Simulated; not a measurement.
# ZnO(100) (F-43m bulk, slab 10 Å thick): what a tunnelling microscope would see

The task: relax ZnO(100) (F-43m bulk, slab 10 Å thick) and compute the vacuum tail of its states by energy, as an STM tip samples it.

Computed with an electronic-structure code (DFT LDA, scalar-relativistic, plane waves, PAW, unless a step's input says otherwise).

**1. The structure to begin with**

The structure is orthorhombic, space group Pmm2 (No. 25). The conventional cell has a = 3.273 Å, b = 3.273 Å, c = 27.415 Å, α = 90.00°, β = 90.00°, γ = 90.00°. O (site symmetry mm2) has 2 Zn at 2.00 Å as nearest neighbours. Zn (site symmetry mm2) has 4 O at 2.00 Å as nearest neighbours. O (site symmetry mm2) is surrounded by 4 Zn at 2.00 Å. Only part of the 10 independent sites is listed.

As a file:

```
O Zn
1.0
     3.27320    0.00000    0.00000
     0.00000    3.27320    0.00000
     0.00000    0.00000   27.41525
O Zn
5 5
Direct
  0.00000 0.50000 0.31005
  0.50000 0.00000 0.39447
  0.00000 0.50000 0.47889
  0.50000 0.00000 0.56332
  0.00000 0.50000 0.64774
  0.50000 0.50000 0.35226
  0.00000 0.00000 0.43668
  0.50000 0.50000 0.52111
  0.00000 0.00000 0.60553
  0.50000 0.50000 0.68995
```

Slab cut from the bulk at the bulk's listed lattice constants, lower half held.

**2. Relaxing the atoms**

Contents of input.yaml:

```yaml
crystal:
  lattice:
    - [3.27319729, 0.0, 0.0]
    - [0.0, 3.27319729, 0.0]
    - [0.0, 0.0, 27.4152501504]
  atoms:
    - { symbol: O, position: [0.0, 0.5, 0.3100464141] }
    - { symbol: Zn, position: [0.5, 0.5, 0.3522583209] }
    - { symbol: O, position: [0.5, 0.0, 0.3944702277] }
    - { symbol: Zn, position: [0.0, 0.0, 0.4366821346] }
    - { symbol: O, position: [0.0, 0.5, 0.4788940414] }
    - { symbol: Zn, position: [0.5, 0.5, 0.5211059586] }
    - { symbol: O, position: [0.5, 0.0, 0.5633178654] }
    - { symbol: Zn, position: [0.0, 0.0, 0.6055297723] }
    - { symbol: O, position: [0.0, 0.5, 0.6477416791] }
    - { symbol: Zn, position: [0.5, 0.5, 0.6899535859] }
basis:
  ecutwfc: 420.0
  fft_grid_basis: typed
kpoints:
  mp_grid: { grid: [8, 8, 1] }
hamiltonian:
  xc: lda
scf:
  occupations: { method: gaussian, width: 0.05 }
output:
  forces: true
  eigenvalues: true
efield:
  axis: 3
  dipole_correction: true
  ramp_width: 0.04
relax:
  adjacent_minimum: "off"
  f_tol: 0.04
  max_steps: 40
  constraints: [{ sites: [0, 1, 2, 3, 4] }]
```

On the command line:

```console
$ dft run input.yaml --threads 1 --pin off --max-ram 2211MiB --backend cpu --events-out ev --progress --plain --runs-dir out
```

The program printed (excerpt; [...] marks lines left out):

```text
Warning: RAYON_NUM_THREADS=1 ignored (pool sized by the plan → 1); use --threads N
[...]
Pseudopotentials: kind: paw
Pseudopotential: O, paw, valence charge 6, recommended cutoff 420 eV (normal), O.paw
Pseudopotential: Zn, paw, valence charge 12, recommended cutoff 420 eV (normal), Zn.paw
Functional definition: SPW92
[...]
Crystal: 10 atoms, lattice volume = 293.722 Å³
Basis set: ecut = 420 eV, 5827 PW (Γ)
Bands: 55, of which v1, the nominal top of the filled ones, is band 45 counted from 1 (44 counted from 0)
Symmetry: 4 space group operations
Space group: Pmm2 (ITA 25), of the structure as read, at distance tolerance 6.6e-5 Å
k-points: 25 of 64
[...]
SCF iter   1: F=—  HF=-19004.348175 eV  |F-HF|=—  |Δ(HF+E_count)|=         —  Δρ=1.60e-2  dr2=2.81e0  ethr=1.77e-3  p=0.271 e·Å  D=1.67e-1 V/Å  ΔV_dip=-4.57 eV  dr2_dipole=1.51e0  V_vac-E_F(+/−)=4.58/9.14 eV  ⟨swp⟩=9.4  Hψ=7219  notcnv=0  defer=47
[...]
relax step   1: F+E_penalty+E_count = -19004.21123245 eV  Δ(F+E_penalty+E_count) = +0.000e0 eV  max|allowed force component| = 8.681e-1 eV/Å  Δτ_max = 0.0000 Å  (13 SCF iters, dr2 threshold 4.00e-5 eV, accepted)
[...]
relax step   4: F+E_penalty+E_count = -19004.44737386 eV  Δ(F+E_penalty+E_count) = -1.195e-2 eV  max|allowed force component| = 1.802e-2 eV/Å  Δτ_max = 0.1011 Å  (10 SCF iters, dr2 threshold 2.61e-6 eV, accepted)
[...]
Work function:   Φ+ = 4.5248 eV   Φ− = 9.3343 eV
Levels:          The Fermi level and band energies are counted from a zero that moves with the ramp; work functions are not
[...]
--- Forces (eV/Å), atoms counted from 1 ---
  atom   1  O      0.00000000     0.00000000     2.12602340
  atom   2  Zn    -0.00000000     0.00000000    -1.74369302
  atom   3  O      0.00000000     0.00000000     0.81092826
  atom   4  Zn    -0.00000000     0.00000000    -0.86708575
  atom   5  O     -0.00000000     0.00000000    -0.33544708
  atom   6  Zn    -0.00000000     0.00000000    -0.00241426
  atom   7  O      0.00000000     0.00000000     0.01790142
  atom   8  Zn     0.00000000     0.00000000     0.01555773
[...]
--- Band table (eV; the first three rows and the last of 25) ---
[...]
--- Relaxed structure (5 steps of the walk, 5 accepted, 0 SCFs on fresh bases) ---
  F+E_penalty+E_count = -19004.44737457 eV   max|allowed force component| = 1.790e-2 eV/Å
  atoms:
    - { symbol: O, position: [0.0, 0.49999999999999994, 0.3100464141] }
    - { symbol: Zn, position: [0.49999999999999994, 0.49999999999999994, 0.3522583209] }
    - { symbol: O, position: [0.49999999999999994, 0.0, 0.3944702277] }
    - { symbol: Zn, position: [0.0, 0.0, 0.4366821346] }
    - { symbol: O, position: [0.0, 0.49999999999999994, 0.4788940414] }
    - { symbol: Zn, position: [0.49999999999999994, 0.49999999999999994, 0.5154592149895943] }
    - { symbol: O, position: [0.49999999999999994, 0.0, 0.5566697231645354] }
    - { symbol: Zn, position: [-1.69115915302808e-17, 0.0, 0.593405296763367] }
    - { symbol: O, position: [-1.7120929059574152e-17, 0.49999999999999994, 0.6354671226115965] }
    - { symbol: Zn, position: [0.49999999999999994, 0.49999999999999994, 0.6719230992239785] }
```

Wall time 1.8 min (1 thread of Intel Xeon 6975P-C (Granite Rapids), shared host); peak memory 0.65 GiB.

Relaxation path:

```csv
step,E - E(step 1) (eV/cell),largest force component (eV/Å)
1,0.0000,0.8681
2,-0.1362,0.5850
3,-0.2242,0.1729
4,-0.2361,0.0180
5,-0.2361,0.0179
```

Step 1 is the start.

The cell repeats along c, and a dipole correction in the vacuum removes the field between the copies.

Atoms 1, 2, 3, 4, 5 (counted from 1; the input counts from 0) are held at their places.

From the log: work function 4.52 eV (top face), 9.33 eV (bottom face); dipole along +c 0.285 e·Å per cell.

**3. Densities by energy window**

The windows are in eV from the zero of bias; a denser mesh resolves them.

Contents of input.yaml:

```yaml
crystal:
  lattice:
    - [3.27319729, 0.0, 0.0]
    - [0.0, 3.27319729, 0.0]
    - [0.0, 0.0, 27.4152501504]
  atoms:
    - { symbol: O, position: [0.0, 0.5, 0.3100464141] }
    - { symbol: Zn, position: [0.5, 0.5, 0.3522583209] }
    - { symbol: O, position: [0.5, 0.0, 0.3944702277] }
    - { symbol: Zn, position: [0.0, 0.0, 0.4366821346] }
    - { symbol: O, position: [0.0, 0.5, 0.4788940414] }
    - { symbol: Zn, position: [0.5, 0.5, 0.515459215] }
    - { symbol: O, position: [0.5, 0.0, 0.5566697232] }
    - { symbol: Zn, position: [0.0, 0.0, 0.5934052968] }
    - { symbol: O, position: [0.0, 0.5, 0.6354671226] }
    - { symbol: Zn, position: [0.5, 0.5, 0.6719230992] }
basis:
  ecutwfc: 420.0
  fft_grid_basis: typed
kpoints:
  mp_grid: { grid: [15, 15, 1] }
hamiltonian:
  xc: lda
scf:
  occupations: { method: gaussian, width: 0.05 }
output:
  forces: true
  eigenvalues: true
  band_densities:
    - { e_range: [-2.0, -1.0] }
    - { e_range: [-1.0, -0.5] }
    - { e_range: [-0.5, -0.25] }
    - { e_range: [-0.25, 0.0] }
    - { e_range: [0.0, 0.25] }
    - { e_range: [0.25, 0.5] }
    - { e_range: [0.5, 1.0] }
    - { e_range: [1.0, 1.5] }
  band_residual_tolerance: 1.0e-05
  write_potential: true
  elf: true
  write_density: true
  volumetric_format: npy
efield:
  axis: 3
  dipole_correction: true
  ramp_width: 0.04
checkpoint:
  read: start.run
  write: ck
  compress: false
  write_wavefunctions: false
  write_every: 100000
```

On the command line:

```console
$ dft run input.yaml --threads 1 --pin off --max-ram 2211MiB --backend cpu --events-out ev --progress --plain --runs-dir out
```

The program printed:

```text
Warning: RAYON_NUM_THREADS=1 ignored (pool sized by the plan → 1); use --threads N
Engine: dft, x86_64-unknown-linux-gnu
[... 4 set-up lines as earlier in the session ...]
  exchange = slater_x
  correlation = pw_c
Crystal: 10 atoms, lattice volume = 293.722 Å³
Basis set: ecut = 420 eV, 5827 PW (Γ)
Bands: 55, of which v1, the nominal top of the filled ones, is band 45 counted from 1 (44 counted from 0)
[... 2 set-up lines as earlier in the session ...]
k-points: 64 of 225
Non-local potential: O, projectors of the file, l = 0: 2, l = 1: 2, l = 2: 1
Non-local potential: Zn, projectors of the file, l = 0: 2, l = 1: 2, l = 2: 3, l = 3: 1
PAW form: soft (Blöchl's): semilocal exchange-correlation on the pseudo side does not see the compensation charge
PAW frozen core: O, regenerated for the run's functional, and the local potential with it (the file was generated under x = pbe(κ = 0.804, μ = 0.2195149727645171), c = pbe(β = 0.06672455060314922))
PAW frozen core: Zn, regenerated for the run's functional, and the local potential with it (the file was generated under x = pbe(κ = 0.804, μ = 0.2195149727645171), c = pbe(β = 0.06672455060314922))
PAW one-centre angular grid: O, 110 points (default); XC on 64 Gauss nodes
PAW one-centre angular grid: Zn, 590 points (default); XC on 64 Gauss nodes
Initial density: read from a saved state, or passed on in memory by an earlier SCF of this step, an earlier step, the calling program or the single point that the run made first
Stability of the state it starts from, as read at its close in the unpolarized treatment: not read negative (Ritz values of 1 − χ₀K, real part plus size of imaginary part, from 1.4 to 3.0, by its mixing steps under the symmetry group of the SCF that read it)
Initial wavefunctions: pseudopotential atomic-orbital guess
Functional: x = slater, c = lda
iter 1 solved again at ethr=8.67e-6 eV; its pass at ethr=3.10e-3 eV (dr2=7.80e-3 eV) is discarded
SCF iter   1: F=—  HF=-19004.451891 eV  |F-HF|=—  |Δ(HF+E_count)|=         —  Δρ=2.04e-3  dr2=6.49e-3  ethr=8.67e-6  p=0.285 e·Å  D=1.76e-1 V/Å  ΔV_dip=-4.81 eV  dr2_dipole=1.33e-3  V_vac-E_F(+/−)=4.53/9.35 eV  ⟨swp⟩=3.6  Hψ=28831  notcnv=0  defer=1
efield: sawtooth ramp at fractional position 0.9800 (handed on by an earlier solve), width 0.0400; the density the first Hamiltonian is built on has a dipole p = 0.285 e·Å; the dipole correction subtracts the counter field D = 1.76e-1 V/Å, which shifts the + side's vacuum level by -4.81 eV against the − side's; the planar-averaged density in the ramp window peaks in size at 7.9e-6 e/Å³
preconditioner: auto → LDOS  [metal: Δε(μ)=0.001 eV  Ē_g=11.366 eV  σ=0.050 eV  W_gap=0.01  n_scr=62 (ndim 8)  ℏωp=20.6 eV  f_vac=0.545  D(μ)=8.19/eV (n_scr^D=62)  β→1.0]
SCF iter   2: F=—  HF=-19004.452579 eV  |F-HF|=—  |Δ(HF+E_count)|=   6.89e-4  Δρ=2.99e-3  dr2=9.09e-3  ethr=7.21e-6  p=0.284 e·Å  D=1.75e-1 V/Å  ΔV_dip=-4.80 eV  dr2_dipole=8.20e-4  V_vac-E_F(+/−)=4.52/9.33 eV  ⟨swp⟩=2.0  Hψ=6651  notcnv=0  defer=2
SCF iter   3: F=—  HF=-19004.451190 eV  |F-HF|=—  |Δ(HF+E_count)|=   1.39e-3  Δρ=9.76e-4  dr2=7.62e-4  ethr=7.21e-6  p=0.285 e·Å  D=1.75e-1 V/Å  ΔV_dip=-4.81 eV  dr2_dipole=5.13e-7  V_vac-E_F(+/−)=4.53/9.33 eV  ⟨swp⟩=2.0  Hψ=3621  notcnv=0  defer=2
SCF iter   4: F=—  HF=-19004.451078 eV  |F-HF|=—  |Δ(HF+E_count)|=   1.13e-4  Δρ=3.01e-4  dr2=1.31e-4  ethr=8.47e-7  p=0.285 e·Å  D=1.75e-1 V/Å  ΔV_dip=-4.81 eV  dr2_dipole=1.30e-6  V_vac-E_F(+/−)=4.53/9.34 eV  ⟨swp⟩=2.0  Hψ=6321  notcnv=0  defer=2
SCF iter   5: F=—  HF=-19004.451062 eV  |F-HF|=—  |Δ(HF+E_count)|=   1.53e-5  Δρ=1.06e-4  dr2=3.67e-5  ethr=1.45e-7  p=0.285 e·Å  D=1.75e-1 V/Å  ΔV_dip=-4.81 eV  dr2_dipole=1.57e-8  V_vac-E_F(+/−)=4.53/9.34 eV  ⟨swp⟩=1.6  Hψ=3718  notcnv=0  defer=2
SCF iter   6: F=—  HF=-19004.451192 eV  |F-HF|=—  |Δ(HF+E_count)|=   1.29e-4  Δρ=6.94e-5  dr2=1.94e-5  ethr=4.08e-8  p=0.285 e·Å  D=1.75e-1 V/Å  ΔV_dip=-4.81 eV  dr2_dipole=4.15e-8  V_vac-E_F(+/−)=4.53/9.34 eV  ⟨swp⟩=1.1  Hψ=3523  notcnv=0  defer=2
SCF iter   7: F=—  HF=-19004.451193 eV  |F-HF|=—  |Δ(HF+E_count)|=   8.88e-7  Δρ=4.24e-5  dr2=7.44e-6  ethr=2.16e-8  p=0.285 e·Å  D=1.75e-1 V/Å  ΔV_dip=-4.81 eV  dr2_dipole=7.99e-7  V_vac-E_F(+/−)=4.53/9.34 eV  ⟨swp⟩=1.7  Hψ=3796  notcnv=0  defer=2
SCF iter   8: F=—  HF=-19004.451195 eV  |F-HF|=—  |Δ(HF+E_count)|=   1.96e-6  Δρ=3.65e-5  dr2=3.80e-6  ethr=8.27e-9  p=0.285 e·Å  D=1.75e-1 V/Å  ΔV_dip=-4.81 eV  dr2_dipole=8.12e-9  V_vac-E_F(+/−)=4.53/9.34 eV  ⟨swp⟩=1.9  Hψ=3988  notcnv=0  defer=2
SCF iter   9: F=—  HF=-19004.451195 eV  |F-HF|=—  |Δ(HF+E_count)|=   7.55e-7  Δρ=2.36e-5  dr2=2.23e-6  ethr=4.22e-9  p=0.285 e·Å  D=1.75e-1 V/Å  ΔV_dip=-4.81 eV  dr2_dipole=7.12e-7  V_vac-E_F(+/−)=4.53/9.34 eV  ⟨swp⟩=2.0  Hψ=4112  notcnv=0  defer=2
SCF iter  10: F=—  HF=-19004.451195 eV  |F-HF|=—  |Δ(HF+E_count)|=   1.70e-7  Δρ=8.64e-6  dr2=1.63e-7  ethr=2.48e-9  p=0.285 e·Å  D=1.75e-1 V/Å  ΔV_dip=-4.81 eV  dr2_dipole=2.74e-9  V_vac-E_F(+/−)=4.53/9.34 eV  ⟨swp⟩=2.0  Hψ=4201  notcnv=0  defer=2
SCF iter  11: F=—  HF=-19004.451195 eV  |F-HF|=—  |Δ(HF+E_count)|=   3.22e-7  Δρ=4.93e-6  dr2=1.28e-7  ethr=1.11e-10  p=0.285 e·Å  D=1.75e-1 V/Å  ΔV_dip=-4.81 eV  dr2_dipole=4.62e-8  V_vac-E_F(+/−)=4.53/9.34 eV  ⟨swp⟩=22.5  Hψ=36341  notcnv=0
SCF iter  12: F=-19004.451195 eV  HF=-19004.451195 eV  |F-HF|=3.19e-8  |Δ(HF+E_count)|=   1.90e-8  Δρ=3.72e-6  dr2=4.96e-8  ethr=1.11e-10  p=0.285 e·Å  D=1.75e-1 V/Å  ΔV_dip=-4.81 eV  dr2_dipole=1.24e-8  V_vac-E_F(+/−)=4.53/9.34 eV  ⟨swp⟩=13.1  Hψ=32305  notcnv=0
SCF 1 converged in 12 iterations: F = -19004.451195 eV  dr2 = 4.96e-8
WARN: The output density's exchange-correlation potential varies sharply where the density is thin. Do not read a vacuum level from v_tot or v_xc, or from such a field of the output density. On a cell that repeats whose density bears no net charge and no dipole along the vacuum's axis use v_es (v_loc + v_h of the components); under efield.dipole_correction with no amplitude use v_es + v_field, which holds any external_charges[].barrier, or the levels of the report's work_function block, which leave it out; under a non-zero efield.amplitude the vacuum is tilted and has no level; on a cell that repeats and bears such a dipole with no correction it is tilted too, and efield.dipole_correction with no amplitude gives each side of its ramp a level where efield: is served; in a cell that repeats whose density bears a net charge (total_charge, or a fill off its count) it is curved and has none; of a slab under crystal.periodic whose density bears no net charge use v_es, which has a level on each side, short of where the two are joined; of another it falls or rises all the way out and has none; of a slab beside external_charges read slab_vacuum_level instead, which it has where they leave it neutral. The grid or the basis barely resolves most such structure, and the values can differ between equally converged runs; as a rule a tighter scf.convergence.dr2_threshold does not remove it. Where the density itself ripples (under the LDA too) a higher basis.ecutwfc lessens it. The files hold the spikes' plane waves up to the density's cutoff. Files: v_tot_of_output_density and the like, and their columns of v_z.tsv (output.write_potential); v_xc_of_output_density and the like, and their columns of v_comp_z.tsv (output.write_potential_components). Measured: with its Gaussian average of σ = 0.25 Å subtracted twice, the exchange-correlation potential is over 0.1 eV at 268 of the grid points where the equally averaged density (valence and model cores) is under 1e-3 e/Å³, and 0.305 eV at the most among them, at an averaged density of 2.9e-5 e/Å³. The input density's (outcome.potential() and, of a run that writes arrays, v_tot and v_xc) is over 0.1 eV, so measured, at 297 points of its own thin density, 0.305 eV at the most. See output.write_potential in the manual, Limitations
SCF converged after 12 iterations
Free energy (F): -19004.451195 eV
Harris-Foulkes:  -19004.451195 eV  (|F-HF|=3.19e-8)
Internal energy: -19004.441580 eV  (E = F + TS)
E sigma→0 (E₀):  -19004.446388 eV
Entropy (-TS):   -0.009615 eV (-0.962 meV/atom)
Fermi energy:    -0.968407 eV
Dipole field:    D = 0.175300 V/Å  (p = 0.284549 e·Å, saw-weighted, corrected)
Work function:   Φ+ = 4.5294 eV   Φ− = 9.3353 eV
Levels:          The Fermi level and band energies are counted from a zero that moves with the ramp; work functions are not
--- Per-component energies (eV) ---
  E_band       = -658.960541
  E_kinetic    = 1515.784197
  E_local      = -122628.288571  (includes V_loc(G=0)·N_el)
  E_nonlocal   = 3353.175606
  E_hartree    = 60009.126234
  E_xc         = -1030.172628
  E_vxc        = -721.206843  (∫ρ·V_xc dr)
  E_paw        = -9529.667741  (= ΣΔE_a)
  E_vpaw       = -2196.294324  (= ΣTr[D̂ρ^β])
  E_aug_tail   = 0.010342  (compensation charges beyond the density's cutoff)
  E_efield     = 0.024941  (sawtooth field / dipole correction)
  E_vefield    = -0.382755  (∫n·V_field dr)
  E_ewald      = 49297.295727
  E_core_change = 8.270314  (= ΣΔE_core)
  E_smearing   = -0.009615  (= −TS)
  E_closure    = 0.000000  (closes the sum)
  Σ components = -19004.451195   (vs F -19004.451195, Δ=0.00e0)
--- Forces (eV/Å), atoms counted from 1 ---
  atom   1  O      0.00000000     0.00000000     2.13709063
  atom   2  Zn    -0.00000000     0.00000000    -1.75243691
  atom   3  O      0.00000000     0.00000000     0.80281039
  atom   4  Zn    -0.00000000     0.00000000    -0.85788343
  atom   5  O     -0.00000000     0.00000000    -0.34366914
  atom   6  Zn     0.00000000     0.00000000     0.00640620
  atom   7  O      0.00000000     0.00000000     0.00631224
  atom   8  Zn     0.00000000     0.00000000     0.02017136
  atom   9  O     -0.00000000     0.00000000    -0.01273422
  atom  10  Zn    -0.00000000     0.00000000    -0.00705827
  max |Σ_I F_I| component: 9.91e-4 eV/Å
--- Band table (eV; the first three rows and the last of 64) ---
  k-point 0: bands = ["-20.4981", "-19.8262", "-19.2424", "-18.3294", "-16.4345", "-9.1980", "-9.0119", "-8.5936", "-8.4708", "-8.2822", "-8.2651", "-8.0678", "-7.9132", "-7.9055", "-7.7283", "-7.5734", "-7.5560", "-7.2422", "-7.0998", "-7.0774", "-6.8820", "-6.8818", "-6.5498", "-6.3860", "-6.3164", "-6.1122", "-6.0153", "-5.9362", "-5.7964", "-5.5811", "-5.4033", "-4.7054", "-4.5304", "-4.5248", "-3.8237", "-3.7366", "-3.6371", "-3.0839", "-2.9021", "-2.8041", "-2.2233", "-2.1947", "-2.1358", "-1.2972", "-0.8757", "-0.7731", "-0.0857", "1.0489", "2.0170", "2.8961", "3.4932", "4.7904", "5.1131", "6.3692", "6.9154"]
[... 3 lines left out ...]
--- Band densities, each state counted as filled ---
  window                                       electrons  max residual (eV)  cut levels
  e_range: [-2, -1]                             4.062222             3.0e-9           0
  e_range: [-1, -0.5]                           1.973333             3.0e-9           0
  e_range: [-0.5, -0.25]                        1.520000             3.5e-9           0
  e_range: [-0.25, 0]                           1.635556             5.2e-9           0
  e_range: [0, 0.25]                            1.013333             3.3e-6           0
  e_range: [0.25, 0.5]                          0.266667             2.7e-6           0
  e_range: [0.5, 1]                             0.453333             2.6e-6           0
  e_range: [1, 1.5]                             0.391111             2.7e-6           0
```

Run time: 96 s. Hardware: 1 thread of Intel Xeon 6975P-C (Granite Rapids), shared host; peak memory 0.95 GiB.

From the log: work function 4.53 eV (top face), 9.34 eV (bottom face); dipole along +c 0.285 e·Å per cell.

band_densities.tsv:

```
# window	n_electrons	max_residual_ev	n_cut_levels
# fermi_ev = -0.968407
# range_zeros_ev = -0.968407
# range_zeros_ev: from where a range's energies are measured, in spin up and in spin down where the run solves two channels
e_range_-2_-1	4.062222	3.043e-9	0
e_range_-1_-0.5	1.973333	2.958e-9	0
e_range_-0.5_-0.25	1.520000	3.467e-9	0
e_range_-0.25_0	1.635556	5.231e-9	0
e_range_0_0.25	1.013333	3.346e-6	0
e_range_0.25_0.5	0.266667	2.728e-6	0
e_range_0.5_1	0.453333	2.614e-6	0
e_range_1_1.5	0.391111	2.666e-6	0
```

(Continued in part 2 of 2.)
